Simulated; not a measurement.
# ZrO2: a O vacancy, part 3 of 4

What does a O vacancy do to the electrons of ZrO2 (Pca2_1 host)? The defect is relaxed in a supercell and its densities are compared with the perfect crystal's.

DFT PBE, scalar-relativistic, plane waves, PAW.

### Step 5. Energy-resolved densities of the defect cell

Contents of input.yaml:

```yaml
crystal:
  lattice:
    - [-5.26, 5.068, 5.077]
    - [5.26, -5.068, 5.077]
    - [5.26, 5.068, -5.077]
  atoms:
    - { symbol: Zr, position: [0.741264773, 0.3602081386, 0.3527337458] }
    - { symbol: Zr, position: [0.2434936715, 0.862232669, 0.3501870365] }
    - { symbol: Zr, position: [0.2439111473, 0.3616589706, 0.8514691667] }
    - { symbol: Zr, position: [0.7417653624, 0.8610404393, 0.8512779285] }
    - { symbol: Zr, position: [0.2596673292, 0.1439374596, 0.1498703593] }
    - { symbol: Zr, position: [0.760760707, 0.6412145182, 0.1503860239] }
    - { symbol: Zr, position: [0.7603028685, 0.1423491687, 0.6497408996] }
    - { symbol: Zr, position: [0.2560730104, 0.6376296594, 0.6433620829] }
    - { symbol: Zr, position: [0.009655755, 0.1127415785, 0.3690612927] }
    - { symbol: Zr, position: [0.5098365263, 0.612599396, 0.3687065841] }
    - { symbol: Zr, position: [0.510578013, 0.1098309703, 0.8690259129] }
    - { symbol: Zr, position: [0.0124704872, 0.6121444075, 0.8691885218] }
    - { symbol: Zr, position: [0.993921746, 0.3930853063, 0.1315708106] }
    - { symbol: Zr, position: [0.496635328, 0.8956625393, 0.1313775691] }
    - { symbol: Zr, position: [0.4937408601, 0.391992288, 0.6326953485] }
    - { symbol: Zr, position: [0.9931320388, 0.8925594619, 0.6326893703] }
    - { symbol: O, position: [0.4106787122, 0.7623956261, 0.2802881456] }
    - { symbol: O, position: [0.4133743762, 0.2635736273, 0.7841125133] }
    - { symbol: O, position: [0.9109352838, 0.7622293352, 0.7829338007] }
    - { symbol: O, position: [0.2310543554, 0.3808624237, 0.2235223307] }
    - { symbol: O, position: [0.7319528537, 0.8798880695, 0.2200224127] }
    - { symbol: O, position: [0.7314077971, 0.3802889147, 0.7183572964] }
    - { symbol: O, position: [0.229033694, 0.8778232028, 0.7181785131] }
    - { symbol: O, position: [0.9787183595, 0.0214538216, 0.104562524] }
    - { symbol: O, position: [0.4807908718, 0.5093877436, 0.1023257866] }
    - { symbol: O, position: [0.4802605087, 0.0118936409, 0.6013182431] }
    - { symbol: O, position: [0.9796235791, 0.5059043636, 0.5970750464] }
    - { symbol: O, position: [0.661855463, 0.130141742, 0.3994196703] }
    - { symbol: O, position: [0.1569519825, 0.6290149328, 0.3957889278] }
    - { symbol: O, position: [0.1589136834, 0.1304249417, 0.8992216412] }
    - { symbol: O, position: [0.6590436103, 0.6297362097, 0.8996335166] }
    - { symbol: O, position: [0.739717259, 0.3847896131, 0.1229483017] }
    - { symbol: O, position: [0.2307531384, 0.8855864878, 0.1143450867] }
    - { symbol: O, position: [0.2271483947, 0.3804620532, 0.6104212676] }
    - { symbol: O, position: [0.7303339233, 0.8843877826, 0.6156722259] }
    - { symbol: O, position: [0.518493521, 0.3660734751, 0.3861072875] }
    - { symbol: O, position: [0.0191092895, 0.8668594701, 0.3846641974] }
    - { symbol: O, position: [0.0203872908, 0.3670660251, 0.885051159] }
    - { symbol: O, position: [0.5179947118, 0.8658191636, 0.8828739144] }
    - { symbol: O, position: [0.2684172298, 0.1337394694, 0.403411313] }
    - { symbol: O, position: [0.7694415237, 0.6357007589, 0.4046227506] }
    - { symbol: O, position: [0.7692311264, 0.1349538755, 0.903292814] }
    - { symbol: O, position: [0.2708288394, 0.6344481227, 0.9025230488] }
    - { symbol: O, position: [0.4780378623, 0.1179909748, 0.0959895596] }
    - { symbol: O, position: [0.9793699197, 0.617538281, 0.0944731292] }
    - { symbol: O, position: [0.9806624469, 0.1163339097, 0.5973729441] }
    - { symbol: O, position: [0.480331443, 0.6158315833, 0.596969604] }
magnetization:
  spin_polarized: true
basis:
  ecutwfc: 420
  fft_grid_basis: typed
kpoints:
  mp_grid: { grid: [2, 2, 2] }
hamiltonian:
  xc: pbe
  pseudopotentials: { kind: paw }
scf:
  occupations: { method: gaussian, width: 0.05 }
  n_extra_bands: 17
output:
  forces: true
  stress: false
  eigenvalues: true
  bader: false
  write_density: false
  volumetric_format: npy
  populations: true
  band_densities:
    - { e_range: [-1.1, -0.49] }
    - { e_range: [0.49, 1.1] }
    - { e_range: [-0.64, -0.47] }
  dos:
    e_range: [-30, 8]
    de: 0.02
    method: { smearing: { sigma: 0.03, scheme: gaussian } }
    projected: { site_lists: { O: [O], Zr: [Zr] } }
checkpoint:
  read: start.run
  write: ck
  compress: false
  write_wavefunctions: false
  write_every: 100000
```

Command:

```bash
$ dft run input.yaml --threads 4 --pin off --max-ram 10240MiB --backend cpu --events-out ev --progress --plain --runs-dir out
```

Output (excerpt; [...] marks lines left out):

```text
Warning: checkpoint.read: spin seed differs: saved 6cb1b4d23e8a…, current 41879481ceb7…; the loaded state replaces the seed-built initial guess (but the starting_ns of a DFT+U solve that opens without the state's occupation matrices), so the run may converge into the producing seed's [...]
Warning: RAYON_NUM_THREADS=4 ignored (pool sized by the plan → 4); use --threads N
scf.n_extra_bands = 17 over 189 filled bands (N_el = 378.0): the run solves 206 bands
[...]
Pseudopotentials: kind: paw
Pseudopotential: Zr, paw, valence charge 12, recommended cutoff 420 eV (normal), Zr.paw
[...]
    39      O      6.6678    -0.0000
    40      O      6.6725    -0.0000
    41      O      6.6667    -0.0000
    42      O      6.6766    -0.0000
    43      O      6.6656    -0.0000
    44      O      6.6676     0.0000
    45      O      6.6685     0.0000
    46      O      6.6707    -0.0000
  spilling = 0.004345 (of n_electrons = 378.000000)
--- Band densities, each state counted as filled ---
  window                                       electrons  max residual (eV)  cut levels
  e_range: [-1.1, -0.49]             1.000000 + 1.000000             2.3e-6           0
  e_range: [0.49, 1.1]               7.000000 + 6.875000             1.1e-6           0
  e_range: [-0.64, -0.47]            1.000000 + 1.000000             2.3e-6           0
```

It took 3.6 min on 4 threads of Intel Xeon Platinum 8259CL at 2.50GHz (Skylake/Cascade Lake), shared host; peak memory 3.8 GiB.

A state near the Fermi level.

The state is localised: about 85 % lies on the atoms within 3.2 Å of the site, which are 30 % of all atoms; mostly on one Zr atom 2.0 Å from the site (20 %) and two Zr atoms 2.2 Å from the site (30 % together). Its character is Zr 4d (65 %), Zr 5s (15 %) and O 2p (15 %). The window holds 2 spin-orbitals, filled. The perfect supercell's gap is 3.9 eV at this level.

(Continued in part 4 of 4.)
